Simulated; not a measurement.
# TiO2 (Baddeleyite): field gradients as cell or settings change, part 2 of 4

Aim: follow the field gradients at the nuclei of TiO2 (Baddeleyite) through further changes. The cell is a structure deposited in the COD. Its positions were relaxed in an earlier run. Planned: z stretched by -3 %, ions relaxed; z stretched by -2 %, ions relaxed; z stretched by -1 %, ions relaxed; z stretched by +1 %, ions relaxed.

DFT, PBE, plane-wave PAW, default files, scalar-relativistic, frozen cores. The steps go on from the part before.

**3. Z stretched by -2 %, ions relaxed**

Input file input.yaml:

```yaml
crystal:
  lattice:
    - [4.589, 0.0, 0.0]
    - [0.0, 4.849, 0.0]
    - [-0.7081993865, 0.0, 4.5890952162]
  atoms:
    - { symbol: Ti, position: [0.2789943995, 0.0465515612, 0.211222956] }
    - { symbol: Ti, position: [0.7210056005, 0.5465515612, 0.288777044] }
    - { symbol: Ti, position: [0.7210056005, 0.9534484388, 0.788777044] }
    - { symbol: Ti, position: [0.2789943995, 0.4534484388, 0.711222956] }
    - { symbol: O, position: [0.0855917885, 0.3732413161, 0.3028118077] }
    - { symbol: O, position: [0.9144082115, 0.8732413161, 0.1971881923] }
    - { symbol: O, position: [0.9144082115, 0.6267586839, 0.6971881923] }
    - { symbol: O, position: [0.0855917885, 0.1267586839, 0.8028118077] }
    - { symbol: O, position: [0.4338385078, 0.7639177051, 0.4895583137] }
    - { symbol: O, position: [0.5661614922, 0.2639177051, 0.0104416863] }
    - { symbol: O, position: [0.5661614922, 0.2360822949, 0.5104416863] }
    - { symbol: O, position: [0.4338385078, 0.7360822949, 0.9895583137] }
kpoints:
  mp_grid: { grid: [7, 6, 7] }
scf:
  occupations: { method: fermi_dirac, width: 0.02 }
hamiltonian:
  xc: pbe
  pseudopotentials: { kind: paw, frozen_core: stored }
output:
  forces: true
  stress: true
  populations: true
  efg: { quadrupole_moments_barn: { Ti: 0.247, O: -0.02558 } }
  write_density: true
  write_potential: true
  elf: true
  volumetric_format: npy
relax:
  f_tol: 0.02
  max_steps: 60
```

The run is started by

```console
> dft run input.yaml --threads 4 --pin off --max-ram 8192MiB --backend cpu --events-out ev --progress --plain --runs-dir out
```

What it wrote:

```text
Warning: output.stress: scf.convergence.dr2_threshold = 1e-7 eV (the SCF's general default) is looser than the 1.2e-9 eV advised for a printed stress (1e-10 eV for each atom of the cell: 12). What an SCF threshold leaves in a stress goes as its square root, and in the free energy as the threshold itself, and one threshold admits the most on a small cell: of the crystals measured, under no hybrid functional and no lock of the moments, on runs that ended without the residual-converged pass, on stresses that held no estimate of that error, the worst erred by over 100 MPa in a component at 1e-7 eV an atom and by under 5 at 1e-10. Every solve of this run answers to scf.convergence.dr2_threshold, and the tensor of one is reported: a single SCF on the reported geometry and on this run's grids (its basis.xc_grid and basis.ecutrho_ratio typed), with scf.convergence.dr2_threshold at 1.2e-9 eV or tighter, prints it and tightens no other solve. Else set scf.convergence.dr2_threshold to 1.2e-9 eV or tighter. The threshold is an SCF's pass mark: one that does not reach it within its budget of iterations ends unconverged, or closes short of it on a stop that the run arms, and scf.convergence.dr2_threshold's page says what that costs each kind of run
Warning: RAYON_NUM_THREADS=4 ignored (pool sized by the plan → 4); use --threads N
Engine: dft, x86_64-unknown-linux-gnu
Pseudopotentials: kind: paw
Pseudopotential: Ti, paw, valence charge 12, recommended cutoff 420 eV (normal), Ti.paw
Pseudopotential: O, paw, valence charge 6, recommended cutoff 420 eV (normal), O.paw
Functional definition: PBE
  parameter kappa = 0.804
  parameter beta = 0.06672455060314922
  exchange = pbe_x(kappa = kappa, mu = beta*pi^2/3)
  correlation = pbe_c(beta = beta)
Crystal: 12 atoms, lattice volume = 102.117 Å³
Basis set: ecut = 420 eV, 1981 PW (Γ), exchange–correlation on 64×72×64 points (8 copies of the dense FFT grid, shifted against one another)
Bands: 60, of which v1, the nominal top of the filled ones, is band 48 counted from 1 (47 counted from 0)
Symmetry: 4 space group operations
Space group: P21/c (ITA 14), of the structure as read, at distance tolerance 4.7e-5 Å
k-points: 100 of 294
Non-local potential: Ti, projectors of the file, l = 0: 3, l = 1: 2, l = 2: 3, l = 3: 1
Non-local potential: O, projectors of the file, l = 0: 2, l = 1: 2, l = 2: 1
PAW form: soft (Blöchl's): semilocal exchange-correlation on the pseudo side does not see the compensation charge
PAW one-centre angular grid: Ti, 590 points (default); XC on 64 Gauss nodes
PAW one-centre angular grid: O, 110 points (default); XC on 64 Gauss nodes
Initial density: superposition of atomic densities (neutral atoms: chi_scale 0, normalization atom), corrected by the library's trained network
Initial wavefunctions: pseudopotential atomic-orbital guess
Functional: x = pbe(κ = 0.804, μ = 0.2195149727645171), c = pbe(β = 0.06672455060314922)
SCF iter   1: F=—  HF=-14552.601248 eV  |F-HF|=—  |Δ(HF+E_count)|=         —  Δρ=7.39e-3  dr2=3.43e-2  ethr=1.77e-3  ⟨swp⟩=5.6  Hψ=22651  notcnv=0  defer=3
preconditioner: auto → Resta (q_TF=auto, 2.700 Å⁻¹)  ε∞=4.8  [insulator: Δε(μ)=2.396 eV  Ē_g=17.595 eV  σ=0.020 eV  W_gap=1.00  n_scr=28 (ndim 8)  ℏωp=34.5 eV  f_vac=0.000  D(μ)=0.00/eV (n_scr^D=0)  ε∞_Penn≈4.8]
SCF iter   2: F=—  HF=-14552.600884 eV  |F-HF|=—  |Δ(HF+E_count)|=   3.64e-4  Δρ=3.30e-3  dr2=4.86e-3  ethr=3.57e-5  ⟨swp⟩=2.0  Hψ=7500  notcnv=0  defer=600
SCF iter   3: F=—  HF=-14552.602785 eV  |F-HF|=—  |Δ(HF+E_count)|=   1.90e-3  Δρ=7.52e-4  dr2=2.53e-4  ethr=5.06e-6  ⟨swp⟩=2.0  Hψ=8379  notcnv=0  defer=600
SCF iter   4: F=—  HF=-14552.602953 eV  |F-HF|=—  |Δ(HF+E_count)|=   1.68e-4  Δρ=1.01e-4  dr2=1.20e-5  ethr=2.63e-7  ⟨swp⟩=2.2  Hψ=9286  notcnv=0  defer=600
iter 5 did not close the SCF: its close was put off for the readings that it lacked (scf_convergence_deferred on its scf_iter line)
SCF iter   5: F=-14552.602955 eV  HF=-14552.602956 eV  |F-HF|=1.13e-6  |Δ(HF+E_count)|=   3.07e-6  Δρ=5.18e-5  dr2=1.94e-6  ethr=1.25e-8  ⟨swp⟩=2.7  Hψ=9493  notcnv=0  defer=600
SCF iter   6: F=-14552.602956 eV  HF=-14552.602956 eV  |F-HF|=3.24e-8  |Δ(HF+E_count)|=   2.36e-7  Δρ=9.72e-6  dr2=8.86e-8  ethr=2.03e-9  ⟨swp⟩=7.0  Hψ=38646  notcnv=0
SCF 1 converged in 6 iterations: F = -14552.602956 eV  dr2 = 8.86e-8
relax step   1: F+E_penalty+E_count = -14552.60295610 eV  Δ(F+E_penalty+E_count) = +0.000e0 eV  max|allowed force component| = 2.053e-1 eV/Å  Δτ_max = 0.0000 Å  (6 SCF iters, dr2 threshold 1.00e-5 eV, accepted)
Initial density: handed on by an earlier stage of this run
Initial wavefunctions: those handed on with the density
iter 1 solved again at ethr=1.36e-6 eV; its pass at ethr=3.10e-3 eV (dr2=1.30e-3 eV) is discarded
SCF iter   1: F=—  HF=-14552.614215 eV  |F-HF|=—  |Δ(HF+E_count)|=         —  Δρ=1.41e-3  dr2=1.37e-3  ethr=1.36e-6  ⟨swp⟩=2.0  Hψ=17195  notcnv=0  defer=592
preconditioner: auto → Resta (q_TF=auto, 2.700 Å⁻¹)  ε∞=4.8  [insulator: Δε(μ)=2.454 eV  Ē_g=17.613 eV  σ=0.020 eV  W_gap=1.00  n_scr=28 (ndim 8)  ℏωp=34.5 eV  f_vac=0.000  D(μ)=0.00/eV (n_scr^D=0)  ε∞_Penn≈4.8]
SCF iter   2: F=—  HF=-14552.614079 eV  |F-HF|=—  |Δ(HF+E_count)|=   1.36e-4  Δρ=7.56e-4  dr2=4.00e-4  ethr=1.36e-6  ⟨swp⟩=2.0  Hψ=8322  notcnv=0  defer=592
SCF iter   3: F=—  HF=-14552.614027 eV  |F-HF|=—  |Δ(HF+E_count)|=   5.19e-5  Δρ=1.56e-4  dr2=1.93e-5  ethr=4.17e-7  ⟨swp⟩=2.0  Hψ=8051  notcnv=0  defer=592
iter 4 did not close the SCF: its close was put off for the readings that it lacked (scf_convergence_deferred on its scf_iter line)
SCF iter   4: F=-14552.614028 eV  HF=-14552.614028 eV  |F-HF|=4.23e-7  |Δ(HF+E_count)|=   7.37e-7  Δρ=3.54e-5  dr2=8.23e-7  ethr=2.01e-8  ⟨swp⟩=2.0  Hψ=7647  notcnv=0  defer=592
iter 5 did not close the SCF: its close was put off for the readings that it lacked (scf_convergence_deferred on its scf_iter line)
SCF iter   5: F=-14552.614029 eV  HF=-14552.614029 eV  |F-HF|=2.56e-8  |Δ(HF+E_count)|=   5.37e-7  Δρ=8.34e-6  dr2=5.09e-8  ethr=8.57e-10  ⟨swp⟩=2.0  Hψ=8280  notcnv=0  defer=592
SCF iter   6: F=-14552.614029 eV  HF=-14552.614029 eV  |F-HF|=3.64e-11  |Δ(HF+E_count)|=   3.84e-8  Δρ=2.74e-6  dr2=6.02e-9  ethr=5.30e-11  ⟨swp⟩=6.0  Hψ=35861  notcnv=0
SCF 2 converged in 6 iterations: F = -14552.614029 eV  dr2 = 6.02e-9
relax step   2: F+E_penalty+E_count = -14552.61402861 eV  Δ(F+E_penalty+E_count) = -1.107e-2 eV  max|allowed force component| = 1.303e-1 eV/Å  Δτ_max = 0.0170 Å  (6 SCF iters, dr2 threshold 2.64e-6 eV, accepted)
SCF iter   1: F=—  HF=-14552.623969 eV  |F-HF|=—  |Δ(HF+E_count)|=         —  Δρ=2.49e-3  dr2=4.39e-3  ethr=4.57e-5  ⟨swp⟩=4.0  Hψ=12786  notcnv=0  defer=586
preconditioner: auto → Resta (q_TF=auto, 2.700 Å⁻¹)  ε∞=4.8  [insulator: Δε(μ)=2.510 eV  Ē_g=17.595 eV  σ=0.020 eV  W_gap=1.00  n_scr=28 (ndim 8)  ℏωp=34.5 eV  f_vac=0.000  D(μ)=0.00/eV (n_scr^D=0)  ε∞_Penn≈4.8]
SCF iter   2: F=—  HF=-14552.623240 eV  |F-HF|=—  |Δ(HF+E_count)|=   7.29e-4  Δρ=1.42e-3  dr2=1.53e-3  ethr=4.57e-6  ⟨swp⟩=1.0  Hψ=6900  notcnv=0  defer=586
SCF iter   3: F=—  HF=-14552.622969 eV  |F-HF|=—  |Δ(HF+E_count)|=   2.71e-4  Δρ=2.57e-4  dr2=3.53e-5  ethr=1.59e-6  ⟨swp⟩=2.0  Hψ=8209  notcnv=0  defer=586
SCF iter   4: F=—  HF=-14552.622981 eV  |F-HF|=—  |Δ(HF+E_count)|=   1.20e-5  Δρ=7.07e-5  dr2=3.69e-6  ethr=3.68e-8  ⟨swp⟩=2.0  Hψ=7772  notcnv=0  defer=586
iter 5 did not close the SCF: its close was put off for the readings that it lacked (scf_convergence_deferred on its scf_iter line)
SCF iter   5: F=-14552.622983 eV  HF=-14552.622983 eV  |F-HF|=9.68e-8  |Δ(HF+E_count)|=   1.79e-6  Δρ=1.69e-5  dr2=1.73e-7  ethr=3.85e-9  ⟨swp⟩=2.0  Hψ=7982  notcnv=0  defer=586
SCF iter   6: F=-14552.622983 eV  HF=-14552.622983 eV  |F-HF|=2.27e-9  |Δ(HF+E_count)|=   1.28e-7  Δρ=5.14e-6  dr2=2.32e-8  ethr=1.80e-10  ⟨swp⟩=6.0  Hψ=36667  notcnv=0
SCF 3 converged in 6 iterations: F = -14552.622983 eV  dr2 = 2.32e-8
relax step   3: F+E_penalty+E_count = -14552.62298299 eV  Δ(F+E_penalty+E_count) = -8.954e-3 eV  max|allowed force component| = 7.305e-2 eV/Å  Δτ_max = 0.0307 Å  (6 SCF iters, dr2 threshold 1.06e-6 eV, accepted)
[... 10 lines left out ...]
relax step   4: F+E_penalty+E_count = -14552.62395771 eV  Δ(F+E_penalty+E_count) = -9.747e-4 eV  max|allowed force component| = 6.815e-2 eV/Å  Δτ_max = 0.0051 Å  (6 SCF iters, dr2 threshold 1.68e-6 eV, accepted)
[... 10 lines left out ...]
relax step   5: F+E_penalty+E_count = -14552.62453448 eV  Δ(F+E_penalty+E_count) = -5.768e-4 eV  max|allowed force component| = 4.731e-3 eV/Å  Δτ_max = 0.0031 Å  (6 SCF iters, dr2 threshold 1.46e-6 eV, accepted)
iter 1 solved again at ethr=1.99e-12 eV; its pass at ethr=3.10e-3 eV (dr2=1.91e-9 eV) is discarded
SCF iter   1: F=—  HF=-14552.624537 eV  |F-HF|=—  |Δ(HF+E_count)|=         —  Δρ=2.98e-6  dr2=1.87e-9  ethr=1.99e-12  ⟨swp⟩=2.2  Hψ=18014  notcnv=0  defer=585
preconditioner: auto → Resta (q_TF=auto, 2.700 Å⁻¹)  ε∞=4.8  [insulator: Δε(μ)=2.553 eV  Ē_g=17.592 eV  σ=0.020 eV  W_gap=1.00  n_scr=28 (ndim 8)  ℏωp=34.5 eV  f_vac=0.000  D(μ)=0.00/eV (n_scr^D=0)  ε∞_Penn≈4.8]
iter 2 did not close the SCF: its close was put off for the readings that it lacked (scf_convergence_deferred on its scf_iter line)
SCF iter   2: F=-14552.624534 eV  HF=-14552.624534 eV  |F-HF|=7.17e-10  |Δ(HF+E_count)|=   2.34e-6  Δρ=1.32e-6  dr2=4.32e-10  ethr=1.95e-12  ⟨swp⟩=3.0  Hψ=12539  notcnv=0  defer=585
iter 3 did not close the SCF: its close was put off for the readings that it lacked (scf_convergence_deferred on its scf_iter line)
SCF iter   3: F=-14552.624534 eV  HF=-14552.624534 eV  |F-HF|=3.51e-10  |Δ(HF+E_count)|=  4.33e-10  Δρ=9.06e-7  dr2=2.11e-10  ethr=1.00e-12  ⟨swp⟩=1.0  Hψ=5415  notcnv=0  defer=585
iter 4 did not close the SCF: its close was put off for the readings that it lacked (scf_convergence_deferred on its scf_iter line)
SCF iter   4: F=-14552.624534 eV  HF=-14552.624534 eV  |F-HF|=3.64e-12  |Δ(HF+E_count)|=  4.00e-10  Δρ=7.13e-8  dr2=5.27e-12  ethr=1.00e-12  ⟨swp⟩=1.7  Hψ=5607  notcnv=0  defer=585
iter 5 did not close the SCF: its close was put off for the readings that it lacked (scf_convergence_deferred on its scf_iter line)
SCF iter   5: F=-14552.624534 eV  HF=-14552.624534 eV  |F-HF|=1.46e-11  |Δ(HF+E_count)|=  1.82e-11  Δρ=1.97e-7  dr2=7.47e-12  ethr=1.00e-12  ⟨swp⟩=1.0  Hψ=5415  notcnv=0  defer=585
SCF iter   6: F=-14552.624534 eV  HF=-14552.624534 eV  |F-HF|=1.09e-11  |Δ(HF+E_count)|=  7.28e-12  Δρ=1.14e-7  dr2=2.62e-12  ethr=1.00e-12  ⟨swp⟩=3.3  Hψ=19733  notcnv=0
SCF 6 converged in 6 iterations: F = -14552.624534 eV  dr2 = 2.62e-12
relax step   6: F+E_penalty+E_count = -14552.62453448 eV  Δ(F+E_penalty+E_count) = -8.731e-11 eV  max|allowed force component| = 4.731e-3 eV/Å  Δτ_max = 0.0000 Å  (6 SCF iters, accepted)
NSCF: frozen V_eff on 100 k-points
the band table was solved once a step of the walk had ended and its energy, with any forces and stress, was formed, with the checks that follow a solve (26847 applications of the Hamiltonian). They found nothing against the state; the energy, forces and stress were not computed again (output.eigenvalues in the input reference)
SCF converged after 6 iterations
Free energy (F): -14552.624534 eV
Harris-Foulkes:  -14552.624534 eV  (|F-HF|=1.09e-11)
Internal energy: -14552.624534 eV  (E = F + TS)
E sigma→0 (E₀):  -14552.624534 eV
Fermi energy:    13.660783 eV
--- Per-component energies (eV) ---
  E_band       = -458.178371
  E_kinetic    = 2529.763255
  E_local      = -5036.588280  (includes V_loc(G=0)·N_el)
  E_nonlocal   = 397.295243
  E_hartree    = 1935.792305
  E_xc         = -994.979888
  E_vxc        = -1261.431912  (∫ρ·V_xc dr)
  E_paw        = -5449.398316  (= ΣΔE_a)
  E_vpaw       = -958.821889  (= ΣTr[D̂ρ^β])
  E_aug_tail   = 0.020601  (compensation charges beyond the density's cutoff)
  E_ewald      = -7934.529455
  E_smearing   = -0.000000  (= −TS)
  E_closure    = 0.000000  (closes the sum)
  Σ components = -14552.624534   (vs F -14552.624534, Δ=0.00e0)
--- Forces (eV/Å), atoms counted from 1 ---
  atom   1  Ti    -0.00115380     0.00129317    -0.00170586
  atom   2  Ti     0.00115380     0.00129317     0.00170586
  atom   3  Ti     0.00115380    -0.00129317     0.00170586
  atom   4  Ti    -0.00115380    -0.00129317    -0.00170586
  atom   5  O     -0.00204015    -0.00171020    -0.00132677
  atom   6  O      0.00204015    -0.00171020     0.00132677
  atom   7  O      0.00204015     0.00171020     0.00132677
  atom   8  O     -0.00204015     0.00171020    -0.00132677
  atom   9  O      0.00473120     0.00172388     0.00121777
  atom  10  O     -0.00473120     0.00172388    -0.00121777
  atom  11  O     -0.00473120    -0.00172388    -0.00121777
  atom  12  O      0.00473120    -0.00172388     0.00121777
  max |Σ_I F_I| component: 2.17e-19 eV/Å
--- Stress (GPa, compression-positive) ---
       31.784128      -0.000000       1.464358
       -0.000000      32.604364      -0.000000
        1.464358      -0.000000      35.812893
  P = ⅓ Tr σ = 33.4005 GPa (334.005 kbar)
--- PAW observables at the nuclei: V_zz in 10²¹ V/m², potentials from the cell's mean, atoms counted from 1 ---
  atom   1  Ti V_zz =    +4.638708   η = 0.6857   by run symmetry: allowed   C_q = +27.7044 MHz
            electrostatic potential = -2531.161973 V   contact ρ = none
  atom   2  Ti V_zz =    +4.638708   η = 0.6857   by run symmetry: allowed   C_q = +27.7044 MHz
            electrostatic potential = -2531.161973 V   contact ρ = none
  atom   3  Ti V_zz =    +4.638708   η = 0.6857   by run symmetry: allowed   C_q = +27.7044 MHz
            electrostatic potential = -2531.161973 V   contact ρ = none
  atom   4  Ti V_zz =    +4.638708   η = 0.6857   by run symmetry: allowed   C_q = +27.7044 MHz
            electrostatic potential = -2531.161973 V   contact ρ = none
  atom   5  O  V_zz =    -3.008396   η = 0.7716   by run symmetry: allowed   C_q = +1.8608 MHz
            electrostatic potential = -628.542960 V   contact ρ = none
  atom   6  O  V_zz =    -3.008396   η = 0.7716   by run symmetry: allowed   C_q = +1.8608 MHz
            electrostatic potential = -628.542960 V   contact ρ = none
  atom   7  O  V_zz =    -3.008396   η = 0.7716   by run symmetry: allowed   C_q = +1.8608 MHz
            electrostatic potential = -628.542960 V   contact ρ = none
  atom   8  O  V_zz =    -3.008396   η = 0.7716   by run symmetry: allowed   C_q = +1.8608 MHz
            electrostatic potential = -628.542960 V   contact ρ = none
  atom   9  O  V_zz =    -2.005947   η = 0.5211   by run symmetry: allowed   C_q = +1.2407 MHz
            electrostatic potential = -628.216312 V   contact ρ = none
  atom  10  O  V_zz =    -2.005947   η = 0.5211   by run symmetry: allowed   C_q = +1.2407 MHz
            electrostatic potential = -628.216312 V   contact ρ = none
  atom  11  O  V_zz =    -2.005947   η = 0.5211   by run symmetry: allowed   C_q = +1.2407 MHz
            electrostatic potential = -628.216312 V   contact ρ = none
  atom  12  O  V_zz =    -2.005947   η = 0.5211   by run symmetry: allowed   C_q = +1.2407 MHz
            electrostatic potential = -628.216312 V   contact ρ = none
--- Band table (eV; the first three rows and the last of 100) ---
  k-point 0: bands = ["-43.8826", "-43.8245", "-43.8136", "-43.8073", "-20.4895", "-20.4279", "-20.4119", "-20.2205", "-20.2135", "-20.1440", "-20.1191", "-20.0845", "-20.0608", "-20.0514", "-20.0020", "-19.9390", "-6.8004", "-5.0283", "-4.5450", "-4.3487", "-4.1358", "-4.1110", "-4.0792", "-4.0198", "6.0912", "6.3639", "6.8128", "6.9664", "7.2301", "7.3729", "8.2072", "8.3977", "8.6320", "8.8408", "8.9006", "9.5803", "9.7011", "10.2201", "10.2874", "10.3741", "10.4276", "10.8815", "11.3745", "11.5127", "11.7363", "12.0412", "12.2724", "12.3987", "15.1503", "15.3047", "15.5607", "15.7765", "15.9645", "16.6245", "16.6720", "16.6862", "16.7136", "17.5268", "17.6450", "17.7128"]
  k-point 1: bands = ["-43.8792", "-43.8253", "-43.8138", "-43.8098", "-20.4769", "-20.4187", "-20.3926", "-20.2514", "-20.1869", "-20.1684", "-20.1148", "-20.0954", "-20.0523", "-20.0455", "-20.0051", "-19.9619", "-6.7032", "-4.9937", "-4.6967", "-4.3620", "-4.1266", "-4.1131", "-4.1114", "-3.9916", "6.1887", "6.3486", "7.0130", "7.1242", "7.2247", "7.4405", "8.1499", "8.4102", "8.5416", "8.6822", "9.1473", "9.3802", "9.8162", "10.0192", "10.2720", "10.3823", "10.6569", "10.9482", "11.1786", "11.3034", "11.4907", "12.0499", "12.2413", "12.3371", "15.2696", "15.2882", "15.5416", "15.7198", "16.0539", "16.6092", "16.6475", "16.6676", "16.8114", "17.3639", "17.5871", "17.6982"]
  k-point 2: bands = ["-43.8696", "-43.8298", "-43.8145", "-43.8142", "-20.4401", "-20.3945", "-20.3429", "-20.2793", "-20.2367", "-20.1508", "-20.1192", "-20.0985", "-20.0446", "-20.0439", "-20.0193", "-20.0137", "-6.4266", "-5.0610", "-4.8952", "-4.4386", "-4.1550", "-4.1547", "-4.0657", "-3.9673", "6.3461", "6.4265", "7.1983", "7.3701", "7.5870", "7.7746", "7.9741", "8.3641", "8.4874", "8.6470", "9.2907", "9.3184", "9.4145", "10.0876", "10.2233", "10.3034", "10.6909", "10.7248", "10.9859", "11.0354", "11.0518", "12.0734", "12.1882", "12.2410", "15.2530", "15.4876", "15.5035", "15.5774", "16.2685", "16.5456", "16.6470", "16.6483", "16.9272", "17.1487", "17.6261", "17.6869"]
  k-point 99: bands = ["-43.8464", "-43.8464", "-43.8175", "-43.8175", "-20.4232", "-20.4232", "-20.3443", "-20.3443", "-20.1882", "-20.1882", "-20.1075", "-20.1075", "-20.0406", "-20.0406", "-19.9991", "-19.9991", "-5.5747", "-5.5747", "-4.5970", "-4.5970", "-4.4137", "-4.4137", "-4.0076", "-4.0076", "6.7174", "6.7174", "7.1242", "7.1242", "7.7031", "7.7031", "8.0170", "8.0170", "8.8513", "8.8513", "9.0603", "9.0603", "9.7108", "9.7108", "10.2646", "10.2646", "10.8675", "10.8675", "11.1004", "11.1004", "11.3384", "11.3384", "11.7901", "11.7901", "15.5151", "15.5151", "15.7681", "15.7681", "16.2784", "16.2784", "16.5036", "16.5036", "16.7736", "16.7736", "17.6466", "17.6466"]
--- Relaxed structure (6 steps of the walk, 6 accepted, 0 SCFs on fresh bases) ---
  F+E_penalty+E_count = -14552.62453448 eV   max|allowed force component| = 4.731e-3 eV/Å
  atoms:
    - { symbol: Ti, position: [0.27753315688841995, 0.045383815331283335, 0.21098522090095004] }
    - { symbol: Ti, position: [0.72246684311158, 0.5453838153312836, 0.28901477909905005] }
    - { symbol: Ti, position: [0.72246684311158, 0.9546161846687168, 0.78901477909905] }
    - { symbol: Ti, position: [0.27753315688841995, 0.4546161846687167, 0.71098522090095] }
    - { symbol: O, position: [0.08790005017185035, 0.379702658892219, 0.29469993600423855] }
    - { symbol: O, position: [0.9120999498281496, 0.8797026588922191, 0.20530006399576145] }
    - { symbol: O, position: [0.9120999498281495, 0.6202973411077812, 0.7053000639957615] }
    - { symbol: O, position: [0.08790005017185037, 0.12029734110778113, 0.7946999360042386] }
    - { symbol: O, position: [0.434325029716564, 0.7638878769824622, 0.49154763547221614] }
    - { symbol: O, position: [0.5656749702834359, 0.26388787698246197, 0.008452364527784037] }
    - { symbol: O, position: [0.565674970283436, 0.23611212301753814, 0.5084523645277839] }
    - { symbol: O, position: [0.43432502971656406, 0.7361121230175381, 0.9915476354722161] }
--- Löwdin populations: 12 sites ---
  site symbol       q [e]
     0     Ti     10.7218
     1     Ti     10.7218
     2     Ti     10.7218
     3     Ti     10.7218
     4      O      6.5897
     5      O      6.5897
     6      O      6.5897
     7      O      6.5897
     8      O      6.6109
     9      O      6.6109
    10      O      6.6109
    11      O      6.6109
  spilling = 0.003237 (of n_electrons = 96.000000)
```

Wall time 26 s (4 threads of Intel Xeon 6975P-C (Granite Rapids), shared host); peak memory 0.9 GiB.

Relaxation path:

```tsv
step	energy change (eV)	largest force component (eV/Å)
1	0.0000	0.205
2	-0.0111	0.130
3	-0.0200	0.073
4	-0.0210	0.068
5	-0.0216	0.005
6	-0.0216	0.005
```

Largest displacement: 0.051 Å (atom 8 and its like, O); mean 0.023 Å.

State: gap on the mesh 2.55 eV, largest force 0.005 eV/Å, pressure 33.4 GPa.

Against step 2 (V_zz in 10²¹ V/m²):

```tsv
site	atoms	V_zz, step 2	V_zz, step 3	η, step 2	η, step 3
Ti	1, 2, 3, …	4.79	4.64	0.62	0.69
O5	5, 6, 7, …	-3.04	-3.01	0.77	0.77
O9	9, 10, 11, …	-2.18	-2.01	0.47	0.52
```

The sizes of the gradients above 0.15 moved by 3 % in the median, 8 % at the site that moves most (small gradients counted from 0.15; O9, -2.18 to -2.01). With rigid cores the core electrons don't respond to the crystal's field.

(Part 2 of 4 ends here.)
